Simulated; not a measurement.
## Molecular dynamics of YCo4B

The input (input.yaml):

```yaml
crystal:
  lattice:
    - [5.259402, 0.0, 0.0]
    - [-2.629701, 4.554775, 0.0]
    - [0.0, 0.0, 7.221724]
  atoms:
    - { symbol: "Y", position: [0.0, 0.0, 0.5] }
    - { symbol: "Y", position: [0.0, 0.0, 0.0] }
    - { symbol: Co, position: [0.3333333, 0.6666667, 0.0] }
    - { symbol: Co, position: [0.6666667, 0.3333333, 0.0] }
    - { symbol: Co, position: [0.5, 0.0, 0.283] }
    - { symbol: Co, position: [0.5, 0.5, 0.283] }
    - { symbol: Co, position: [0.0, 0.5, 0.283] }
    - { symbol: Co, position: [0.0, 0.5, 0.717] }
    - { symbol: Co, position: [0.5, 0.5, 0.717] }
    - { symbol: Co, position: [0.5, 0.0, 0.717] }
    - { symbol: B, position: [0.3333333, 0.6666667, 0.5] }
    - { symbol: B, position: [0.6666667, 0.3333333, 0.5] }
basis:
  ecutwfc: 420.0
kpoints:
  mp_grid: { grid: [3, 3, 2] }
hamiltonian:
  xc: pbe
scf:
  occupations: { method: fermi_dirac, width: 0.3 }
  lower_state_search: "off"
md:
  timestep: 0.75
  n_steps: 220
  ensemble: nvt_langevin
  temperature: 3500.0
  initial_velocities: maxwell_boltzmann
  seed: 605389
  friction: 0.02
```

Run as:

```bash
$ dft run input.yaml --threads 2 --pin off --max-ram 5120MiB --backend cpu --events-out ev --progress --plain --runs-dir out
```

It starts from an unrelaxed structure (largest force component 0.55 eV/Å).

Output, in part (step lines):

```
md step     0: t =     0.00 fs  T =  3208.3 K  F+E_penalty+E_count = -49022.19157122 eV  E_kin = 4.976510 eV  (10 SCF iters)
md step     1: t =     0.75 fs  T =  3162.3 K  F+E_penalty+E_count = -49022.17778270 eV  E_kin = 4.905117 eV  (8 SCF iters)
md step     2: t =     1.50 fs  T =  3060.0 K  F+E_penalty+E_count = -49022.15951210 eV  E_kin = 4.746387 eV  (8 SCF iters)
md step     3: t =     2.25 fs  T =  3176.9 K  F+E_penalty+E_count = -49022.13679585 eV  E_kin = 4.927717 eV  (8 SCF iters)
md step     4: t =     3.00 fs  T =  3267.5 K  F+E_penalty+E_count = -49022.10979347 eV  E_kin = 5.068281 eV  (8 SCF iters)
md step     5: t =     3.75 fs  T =  3013.0 K  F+E_penalty+E_count = -49022.08083197 eV  E_kin = 4.673596 eV  (6 SCF iters)
md step     6: t =     4.50 fs  T =  3225.2 K  F+E_penalty+E_count = -49022.04947583 eV  E_kin = 5.002679 eV  (6 SCF iters)
md step     7: t =     5.25 fs  T =  3272.4 K  F+E_penalty+E_count = -49022.01348497 eV  E_kin = 5.075903 eV  (6 SCF iters)
[... lines left out ...]
md step   219: t =   164.25 fs  T =  3355.0 K  F+E_penalty+E_count = -49016.47539058 eV  E_kin = 5.204080 eV  (7 SCF iters)
md step   220: t =   165.00 fs  T =  3623.9 K  F+E_penalty+E_count = -49016.48594799 eV  E_kin = 5.621154 eV  (9 SCF iters)
```

The steps, from the saved trajectory:

```csv
time (fs),T (K),potential energy less start (eV)
0,3208,0.000
5.25,3272,0.178
10.5,3160,0.533
15.75,2031,1.005
21,2487,1.496
26.25,2189,2.000
31.5,2426,2.411
36.75,2497,2.702
42,2277,3.174
47.25,2713,3.859
52.5,4072,4.269
57.75,3411,4.259
63,3639,4.397
68.25,3082,4.734
73.5,3164,4.794
78.75,3423,4.683
84,3196,4.723
89.25,2776,4.605
94.5,3110,4.060
99.75,2973,3.333
105,3466,2.522
110.25,3374,2.090
115.5,3191,2.342
120.75,3621,2.512
126,3624,2.752
131.25,2500,3.262
136.5,2688,3.911
141.75,2938,4.173
147,3234,4.361
152.25,3572,4.570
157.5,3278,5.233
162.75,3443,5.703
```

The run went to its last step. A run of 0.17 ps of so small a system gives no equilibrium averages. Spin polarisation was left off. Limits of this set-up: coarse k mesh, magnetic elements without spin.

Mean squared displacements from the first frame to the last, about the centre of mass: Y 0.05 Å², Co 0.25 Å², B 0.19 Å².

Last frame:

```xyz
12
Lattice="5.2594 0.0000 0.0000 -2.6297 4.5548 0.0000 0.0000 0.0000 7.2217" Properties=species:S:1:pos:R:3
Y -0.282 -0.016 3.308
Y -0.017 0.231 -0.109
Co -0.202 3.418 0.102
Co 2.247 1.387 0.161
Co 2.726 -0.147 2.328
Co 1.548 2.131 1.746
Co -1.448 2.573 1.384
Co -1.617 2.188 5.129
Co 0.925 2.497 5.559
Co 2.387 0.582 4.580
B -0.008 2.781 3.585
B 2.827 1.502 3.210
```

Run time: 21 min on 2 threads of AMD EPYC 7B13 (Zen 3), on a shared host, peak memory 0.73 GiB.
